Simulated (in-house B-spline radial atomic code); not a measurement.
# Md⁷⁴⁺: ionisation energy by several methods

Aim: the ionisation energy of Md⁷⁴⁺ by several methods, each as the difference of two self-consistent energies (Md⁷⁴⁺ and the next ion, [Ar] 3d8).

The numbers are computed with in-house B-spline radial atomic code version 1 (non-relativistic, several functionals, spin-polarised, exact exchange averaged over the configuration; spherical all-electron atom at the radial basis limit), except any that are marked as measured or tabulated.

**1. What is computed**

```
element       : mendelevium (Z = 101)
charge        : +74
electrons     : 27
configuration : [Ar] 3d9
nucleus       : point
```

The outer shells:

[Ar] 3d9
```
[Ar] core
3d [↑↓][↑↓][↑↓][↑↓][↑ ]
```

Where spins are not typed, each open shell is filled with up spins first.

**2. PBE0, a global hybrid**

The run's settings:

```ini
Z = 101
electrons = 27.0
configuration = [Ar] 3d9
hamiltonian = nr
method = pbe0
spin_polarised = True
exact_exchange = averaged over the configuration
```

Run with:

```
python run_scf.py task.json out
```

task.json lists these runs, among others, and the program works through them in turn.

Results of the run (chosen fields of its result record, rounded):

```text
{
  "status": "converged",
  "scf [iteration, energy, orbital gradient]": [
    [1, -26501.1823911, 18.4],
    [2, -26625.324606, 1.38],
    [3, -26626.5867476, 0.609],
    [4, -26626.8369829, 0.27],
    [5, -26626.8976533, 0.0309],
    [6, -26626.8984435, 5.25e-05],
    [7, -26626.8984435, 6.36e-07]
  ],
  "energy [hartree]": {"total": -26626.8984435, "kinetic": 26625.3369352, "nuclear": -56473.595691, "coulomb": 3523.29607073, "exact_exchange": -74.7623804885, "xc": -227.17337792},
  "orbitals [hartree, bohr; first row names the columns]": [
    ["name", "occ", "eps", "<r>", "<r^2>", "<1/r>", "r_max", "density_at_nucleus", "spin_orbit_zeta"],
    ["1s up", 1.0, -4681.0881, 0.01496, 0.00029889, 100.45, 0.0099379, 324450.0, "-"],
    ["1s down", 1.0, -4681.0815, 0.01496, 0.00029888, 100.45, 0.0099379, 324460.0, "-"],
    ["2s up", 1.0, -983.06941, 0.062174, 0.0045234, 24.006, 0.053526, 37014.0, "-"],
    ["2s down", 1.0, -982.73228, 0.062164, 0.0045218, 24.011, 0.053519, 37030.0, "-"],
    ["2p up", 3.0, -960.62267, 0.05237, 0.0033117, 24.032, 0.041376, "-", 99.793],
    ["2p down", 3.0, -960.34822, 0.052356, 0.0033099, 24.037, 0.041369, "-", 99.845],
    ["3s up", 1.0, -381.31137, 0.14941, 0.025353, 9.8508, 0.14155, 9315.3, "-"],
    ["3s down", 1.0, -381.03996, 0.14947, 0.02537, 9.8448, 0.14157, 9302.0, "-"],
    ["3p up", 3.0, -370.91078, 0.14098, 0.022889, 9.8073, 0.13216, "-", 24.65],
    ["3p down", 3.0, -370.58084, 0.14105, 0.022909, 9.8005, 0.13219, "-", 24.607],
    ["3d up", 5.0, -352.38917, 0.12131, 0.016979, 9.7241, 0.10217, "-", 4.2219],
    ["3d down", 4.0, -352.04365, 0.12136, 0.016995, 9.7211, 0.10219, "-", 4.2194]
  ],
  "sum_r [bohr^k]": {"-1": 559.1445, "1": 2.705402, "2": 0.3705006},
  "density_at_nucleus [bohr^-3]": 741571.2,
  "spin_density_at_nucleus [bohr^-3]": -4.7481,
  "mass_velocity [hartree]": -8864.626,
  "darwin [hartree]": 6265.053,
  "radius_at_0.001 [bohr]": 0.4718,
  "radius_enclosing_fraction [bohr]": {"0.5": 0.09502, "0.9": 0.182, "0.99": 0.2585},
  "slater [hartree]": {
    "F0(3p up,3p up)": 6.3734,
    "F2(3p up,3p up)": 3.2127,
    "F0(3p up,3p down)": 6.3719,
    "F2(3p up,3p down)": 3.2123,
    "F0(3p up,3d up)": 6.7703,
    "F2(3p up,3d up)": 3.2252,
    "G1(3p up,3d up)": 3.2894,
    "G3(3p up,3d up)": 2.2412,
    "F0(3p up,3d down)": 6.7692,
    "F2(3p up,3d down)": 3.2249,
    "F0(3p down,3p down)": 6.3704,
    "F2(3p down,3p down)": 3.2119,
    "F0(3p down,3d up)": 6.7685,
    "F2(3p down,3d up)": 3.2245,
    "F0(3p down,3d down)": 6.7674,
    "F2(3p down,3d down)": 3.2242,
    "G1(3p down,3d down)": 3.2898,
    "G3(3p down,3d down)": 2.241,
    "F0(3d up,3d up)": 7.454,
    "F2(3d up,3d up)": 3.8723,
    "F4(3d up,3d up)": 2.5095,
    "F0(3d up,3d down)": 7.4525,
    "F2(3d up,3d down)": 3.8712,
    "F4(3d up,3d down)": 2.5087,
    "F0(3d down,3d down)": 7.451,
    "F2(3d down,3d down)": 3.8702,
    "F4(3d down,3d down)": 2.508
  },
  "ionisation_energy [hartree]": 354.574214
}
```

Wall time 0.3 s (1 thread, shared host).

The run also solves the next ion with the same method; the record keeps the difference, ionisation_energy. radius_at_0.001 is where the density falls to 0.001 electrons per bohr³.

Radial density 4πr²n(r) and radial functions P(r) = rR(r):

```csv
r (bohr),4πr²n,3p down,3d down
0.000895,6.230,0.0079,0.0000
0.00125,11.31,0.0152,0.0001
0.00175,20.04,0.0290,0.0003
0.00245,34.11,0.0549,0.0009
0.00342,54.69,0.1018,0.0024
0.00479,81.55,0.1861,0.0063
0.00669,109.2,0.3292,0.0161
0.00936,127.8,0.5606,0.0404
0.0131,128.7,0.9006,0.0980
0.0183,120.4,1.3238,0.2255
0.0256,131.0,1.7055,0.4881
0.0358,167.2,1.7482,0.9657
0.0500,177.9,1.0589,1.6895
0.0700,145.8,-0.5114,2.5161
0.0978,144.1,-2.2867,2.9951
0.137,136.2,-2.9731,2.6361
0.191,57.45,-2.0658,1.5466
0.268,6.698,-0.7192,0.5045
0.374,0.1484,-0.1071,0.0756
0.523,0.0003128,-0.0048,0.0037
```

On the record's full grid the radial density has clear maxima near r = 0.011, 0.042, 0.12 bohr.

X-ray form factor of the spherical density:

```csv
sinθ/λ (1/Å),f (electrons)
0,27.000
0.1,26.973
0.2,26.891
0.3,26.756
0.4,26.568
0.6,26.040
0.8,25.324
1,24.442
1.4,22.284
1.8,19.796
2.5,15.328
4,8.347
6,4.929
```

**3. B97-1, a global hybrid**

The settings differ from step 2 so:

```diff
@@ -4,3 +4,3 @@
 hamiltonian = nr
-method = pbe0
+method = b97_1
 spin_polarised = True
```

From the record:

```text
{
  "status": "converged",
  "iterations": 7,
  "energy [hartree]": {"total": -26626.9647903, "kinetic": 26624.7923143, "nuclear": -56473.1006279, "coulomb": 3523.49595596, "exact_exchange": -62.800521935, "xc": -239.351910772},
  "orbitals [hartree, bohr; first row names the columns]": [
    ["name", "occ", "eps", "<r>"],
    ["1s up", 1.0, -4679.8019, 0.01496],
    ["1s down", 1.0, -4679.795, 0.01496],
    ["2s up", 1.0, -982.60421, 0.062177],
    ["2s down", 1.0, -982.2794, 0.062167],
    ["2p up", 3.0, -960.19265, 0.052371],
    ["2p down", 3.0, -959.93203, 0.052358],
    ["3s up", 1.0, -381.09849, 0.14942],
    ["3s down", 1.0, -380.8428, 0.14947],
    ["3p up", 3.0, -370.72447, 0.14098],
    ["3p down", 3.0, -370.41551, 0.14104],
    ["3d up", 5.0, -352.25082, 0.1213],
    ["3d down", 4.0, -351.9139, 0.12135]
  ],
  "sum_r [bohr^k]": {"-1": 559.1396, "1": 2.705317, "2": 0.3704681},
  "ionisation_energy [hartree]": 354.587456
}
```

Run time: 0.34 s. Hardware: 1 thread, shared host.

**4. ωB97X, a range-separated hybrid**

The settings differ from step 3 so:

```diff
@@ -4,3 +4,3 @@
 hamiltonian = nr
-method = b97_1
+method = wb97x
 spin_polarised = True
```

From the record:

```text
{
  "status": "converged",
  "iterations": 8,
  "energy [hartree]": {"total": -26629.0845776, "kinetic": 26627.5650121, "nuclear": -56476.1967945, "coulomb": 3523.90712955, "exact_exchange": -50.8725944711, "xc": -253.487330344},
  "orbitals [hartree, bohr; first row names the columns]": [
    ["name", "occ", "eps", "<r>"],
    ["1s up", 1.0, -4678.7798, 0.014959],
    ["1s down", 1.0, -4678.7749, 0.014959],
    ["2s up", 1.0, -982.16017, 0.062176],
    ["2s down", 1.0, -981.85077, 0.062166],
    ["2p up", 3.0, -959.79579, 0.052368],
    ["2p down", 3.0, -959.55539, 0.052356],
    ["3s up", 1.0, -381.00363, 0.14936],
    ["3s down", 1.0, -380.76403, 0.14941],
    ["3p up", 3.0, -370.65135, 0.14094],
    ["3p down", 3.0, -370.36456, 0.141],
    ["3d up", 5.0, -352.1989, 0.12128],
    ["3d down", 4.0, -351.86667, 0.12134]
  ],
  "sum_r [bohr^k]": {"-1": 559.1703, "1": 2.70477, "2": 0.3702345},
  "ionisation_energy [hartree]": 354.582654
}
```

Wall time 0.72 s (1 thread, shared host).

**5. All methods side by side**

| method | rung | total energy (hartree) | ΔSCF (eV) | −ε highest (eV) | ΔSCF less tabulated (eV) |
| --- | --- | --- | --- | --- | --- |
| PBE0 | global hybrid | -26626.8984 | 9648.46 | 9579.60 (3d down) | +28.46 |
| B97-1 | global hybrid | -26626.9648 | 9648.82 | 9576.07 (3d down) | +28.82 |
| ωB97X | range-separated hybrid | -26629.0846 | 9648.69 | 9574.78 (3d down) | +28.69 |

**Reading.** Tables give 9620 ± 90 eV (tabulated theoretical; NIST Atomic Spectra Database) for the ionisation energy. PBE0 misses by +28.46 eV, the least, and B97-1 by +28.82 eV (0.30 %), the most. The table's own uncertainty is as large as these misses, so the order means little. All methods miss on the same side by much the same amount, which points to something that they share. These runs lack relativity altogether, which can outweigh the gaps between the methods, so the nearest may be so by luck. These runs leave out relativity, which matters at this nuclear charge. Open shells are averaged (over orientations, and over spins where the run is restricted), while tables refer to the lowest levels.

Cost against accuracy (CPU time on one thread of a shared host; * marks runs that also wrote radial tables):

| method | CPU time | miss (eV) |
| --- | --- | --- |
| PBE0* | 0.28 s | +28.46 |
| B97-1* | 0.34 s | +28.82 |
| ωB97X | 0.72 s | +28.69 |
